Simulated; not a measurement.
# An interface of Mo on SiC, part 2 of 2

The task, for SiC: build the interface, and read its line-up and energy.

DFT PBE, scalar-relativistic, plane waves, PAW. The steps go on from the part before.

## Step 4: The substrate alone at its places in the stack

The COD entry's cell or inner coordinates are ideal or old and differ from later refinements, so a difference from it is no clean test against experiment.

Contents of input.yaml:

```yaml
crystal:
  lattice:
    - [3.0969355204, 0.0, 0.0]
    - [0.0, 3.0969355204, 0.0]
    - [0.0, 0.0, 29.0669778592]
  atoms:
    - { symbol: C, position: [0.0006223591, 0.4994466509, 0.2646944005] }
    - { symbol: Si, position: [0.5006230698, 0.4994247582, 0.2961266343] }
    - { symbol: C, position: [0.5006225667, -0.0005676357, 0.3351550413] }
    - { symbol: Si, position: [0.0006236813, -0.0005642193, 0.3712632039] }
    - { symbol: C, position: [0.0006220848, 0.4994374095, 0.4100276185] }
    - { symbol: Si, position: [0.5006232603, 0.4994320092, 0.446718546] }
    - { symbol: C, position: [0.5006228471, -0.0005669509, 0.48526814] }
    - { symbol: Si, position: [0.0006282268, -0.0006699791, 0.5249373943] }
basis:
  ecutwfc: 420
kpoints:
  mp_grid: { grid: [11, 11, 1] }
hamiltonian:
  xc: pbe
scf:
  occupations: { method: gaussian, width: 0.1 }
output:
  forces: true
  stress: true
  eigenvalues: true
  write_density: true
  write_potential: true
  elf: true
  volumetric_format: npy
efield:
  axis: 3
  dipole_correction: true
  ramp_width: 0.04
```

Run with:

```
dft run input.yaml --threads 4 --pin off --max-ram 10240MiB --backend cpu --events-out ev --progress --plain --runs-dir out
```

What it wrote, cut to the lines that bear on the results:

```text
Warning: the atoms were moved onto the symmetric positions of the space group found under crystal.symmetry.tolerance 1.0e-5 (fractional; no operation is sought that the atoms, as they stand in a round, miss by more than twice it, and no atom is moved by as much as it), and the run uses [...]
Warning: RAYON_NUM_THREADS=4 ignored (pool sized by the plan → 4); use --threads N
[...]
Pseudopotentials: kind: paw
Pseudopotential: C, paw, valence charge 4, recommended cutoff 420 eV (normal), C.paw
Pseudopotential: Si, paw, valence charge 4, recommended cutoff 420 eV (normal), Si.paw
Functional definition: PBE
[...]
Crystal: 8 atoms, lattice volume = 278.782 Å³
Basis set: ecut = 420 eV, 5473 PW (Γ), exchange–correlation on 48×48×400 points (8 copies of the dense FFT grid, shifted against one another)
Bands: 24, of which v1, the nominal top of the filled ones, is band 16 counted from 1 (15 counted from 0)
Symmetry: 2 space group operations
Space group: Pm (ITA 6), of the structure as read, at distance tolerance 6.5e-5 Å
k-points: 36 of 121 (time reversal used)
[...]
WARN: The output density's exchange-correlation potential varies sharply where the density is thin. Do not read a vacuum level from v_tot or v_xc, or from such a field of the output density. On a cell that repeats whose density bears no net charge and no dipole along the vacuum's axis use [...]
SCF converged after 9 iterations
Free energy (F): -3542.706206 eV
[...]
E sigma→0 (E₀):  -3542.696946 eV
Entropy (-TS):   -0.018521 eV (-2.315 meV/atom)
Fermi energy:    -1.520319 eV
Dipole field:    D = 0.045327 V/Å  (p = 0.069832 e·Å, saw-weighted, corrected)
Work function:   Φ+ = 5.6996 eV   Φ− = 7.0171 eV
Levels:          The Fermi level and band energies are counted from a zero that moves with the ramp; work functions are not
[...]
--- Forces (eV/Å), atoms counted from 1 ---
  atom   1  C     -0.00000000    -0.00003582    -0.02971837
  atom   2  Si     0.00000000     0.00028183     0.08204376
  atom   3  C     -0.00000000    -0.00014524    -0.28033857
  atom   4  Si     0.00000000    -0.00002621     0.45986608
  atom   5  C     -0.00000000    -0.00008872    -0.45657874
  atom   6  Si     0.00000000    -0.00018278     0.74678324
  atom   7  C      0.00000000    -0.00015880     0.20453647
  atom   8  Si    -0.00000000     0.00035195    -0.72667417
[...]
--- Stress (GPa, compression-positive) ---
        2.121616       0.000000       0.000000
        0.000000      -3.321378       0.000109
        0.000000       0.000109      -0.711959
  P = ⅓ Tr σ = -0.6372 GPa (-6.372 kbar)
--- Band table (eV; the first three rows and the last of 36) ---
[... band rows left out ...]
[...]
```

It took 9.1 s on 4 threads of Arm Neoverse V1, shared host; peak memory 0.63 GiB.

Read from this run: work function 5.70 eV (top face), 7.02 eV (bottom face); dipole along +c 0.070 e·Å per cell.

## Step 5: The film alone at its places in the stack

Contents of input.yaml:

```yaml
crystal:
  lattice:
    - [3.0969355204, 0.0, 0.0]
    - [0.0, 3.0969355204, 0.0]
    - [0.0, 0.0, 29.0669778592]
  atoms:
    - { symbol: Mo, position: [0.5006344085, 0.4992951408, 0.5756070666] }
    - { symbol: Mo, position: [0.0006318513, 0.9992864561, 0.6280516637] }
    - { symbol: Mo, position: [0.500663195, 0.4992531379, 0.6849065045] }
    - { symbol: Mo, position: [0.0007348385, 0.9991408331, 0.7329540216] }
basis:
  ecutwfc: 420
kpoints:
  mp_grid: { grid: [11, 11, 1] }
hamiltonian:
  xc: pbe
scf:
  occupations: { method: gaussian, width: 0.1 }
output:
  forces: true
  stress: true
  eigenvalues: true
  write_density: true
  write_potential: true
  elf: true
  volumetric_format: npy
efield:
  axis: 3
  dipole_correction: true
  ramp_width: 0.04
```

Run with:

```
dft run input.yaml --threads 4 --pin off --max-ram 10240MiB --backend cpu --events-out ev --progress --plain --runs-dir out
```

What it wrote, cut to the lines that bear on the results:

```text
Warning: RAYON_NUM_THREADS=4 ignored (pool sized by the plan → 4); use --threads N
[...]
[... 3 set-up lines as earlier in the session ...]
[...]
Crystal: 4 atoms, lattice volume = 278.782 Å³
Basis set: ecut = 420 eV, 5473 PW (Γ), exchange–correlation on 48×48×400 points (8 copies of the dense FFT grid, shifted against one another)
Bands: 34, of which v1, the nominal top of the filled ones, is band 28 counted from 1 (27 counted from 0)
[... 2 set-up lines as earlier in the session ...]
k-points: 61 of 121 (time reversal used)
[...]
SCF converged after 10 iterations
Free energy (F): -19820.107310 eV
[...]
E sigma→0 (E₀):  -19820.096793 eV
Entropy (-TS):   -0.021034 eV (-5.258 meV/atom)
Fermi energy:    1.745592 eV
Dipole field:    D = 0.000794 V/Å  (p = 0.001224 e·Å, saw-weighted, corrected)
Work function:   Φ+ = 3.8453 eV   Φ− = 3.8684 eV
Levels:          The Fermi level and band energies are counted from a zero that moves with the ramp; work functions are not
[...]
--- Forces (eV/Å), atoms counted from 1 ---
  atom   1  Mo     0.00003432    -0.00007402     0.88193678
  atom   2  Mo     0.00043191    -0.00046994    -1.16426728
  atom   3  Mo     0.00013426    -0.00038306    -0.05282700
  atom   4  Mo    -0.00060056     0.00092701     0.33516244
[...]
--- Stress (GPa, compression-positive) ---
       -0.701736      -0.000001      -0.000955
       -0.000001      -0.701736       0.001325
       -0.000955       0.001325      -0.235630
  P = ⅓ Tr σ = -0.5464 GPa (-5.464 kbar)
--- Band table (eV; the first three rows and the last of 61) ---
[...]
```

Run time: 19 s. Hardware: 4 threads of Arm Neoverse V1, shared host; peak memory 0.8 GiB.

From the log: work function 3.85 eV (top face), 3.87 eV (bottom face).

## Step 6: Line-up and energies

| quantity | value |
| --- | --- |
| distance across the interface | 1.47 Å |
| slope of the mean potential in base and film | -0.177, -0.172 eV/Å |
| excess energy, interface and two free faces | 11.78 J/m² |
| work of separation, rigid parts | 4.68 J/m² |

## Step 7: Outcome

What follows sums up all 2 parts.

| quantity | value |
| --- | --- |
| excess energy, interface and two free faces (shift (0.5, 0.5)) | 11.78 J/m² |
| work of separation, rigid parts (shift (0.5, 0.5)) | 4.68 J/m² |

**Reading.** The running mean of the potential is not flat in the middle of the layers, so no offset or barrier is read from so thin a stack. Against the base's bulk and the strained film's bulk the cell costs 11.78 J/m² for the interface and two free faces. Pulling the frozen parts apart takes 4.68 J/m².
